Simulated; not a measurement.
## AlInSb2 under changes of volume

One of the cells (32.229 Å³/atom); the others are scaled copies at fixed shape and fractional positions:

```
Sb In Al
1.0
     4.50617    0.00000    0.00000
     0.00000    4.50617    0.00000
     0.00000    0.00000    6.34882
Sb In Al
2 1 1
Direct
  0.50000 0.00000 0.76663
  0.00000 0.50000 0.23337
  0.50000 0.50000 0.50000
  0.00000 0.00000 0.00000
```

The cell comes from a database or a generator and needn't be the stable form of this composition.

- Program: an electronic-structure code
- Functional: PBEsol
- Potentials or basis: built-in PAW
- Cutoff: 420 eV (not typed: the program's choice for these potentials)
- k mesh: 6 × 6 × 4
- Occupations: fermi-dirac, width 0.05 eV
- Spin: no spin polarisation

```tsv
volume (Å³/atom)	energy over the lowest point (meV/atom)	pressure (GPa)	gap on the mesh (eV)	largest force (eV/Å)
30.295	?	?	?	?
30.940	2.95	1.3	0.66	0.013
31.584	0.00	0.2	0.52	0.000
32.229	1.12	-0.7	0.39	0.010
32.874	5.85	-1.6	0.26	0.019
33.518	13.78	-2.3	0.14	0.026
34.163	24.46	-2.9	none	0.032
```

What does the run at 30.295 Å³/atom give?

Energy over the lowest point 10.45 meV/atom; pressure 2.5 GPa; gap on the mesh 0.76 eV; largest force 0.027 eV/Å.

Worked out: A Birch-Murnaghan fit of order 3 (a polynomial in V^(-2/3)) to the other rows has its minimum at 31.72 Å³/atom with B0 = V·E''(V) = 49 GPa and B' = 5.3 at fixed shape and positions, which overstates the stiffness. It gives 10.58 meV/atom at 30.295 Å³/atom, against the run's 10.45, and -dE/dV = 2.5 GPa, against 2.5.

Energies are extrapolated to zero smearing.


A mesh can miss the band edges.

A gap of «none» marks a metal or a gap under the smearing width.

Time and hardware: 7 timed runs behind this (PBEsol single point; inputs of 4 atoms) took 9.4 to 14 s of wall time each (median 12 s), on one thread of Intel Xeon at 2.3 GHz. Launch command: `dft run input.yaml --threads 1 --pin off --max-ram 3584MiB --backend cpu --events-out ev --progress --plain --runs-dir out`. The hosts were shared, and the program was a development build.
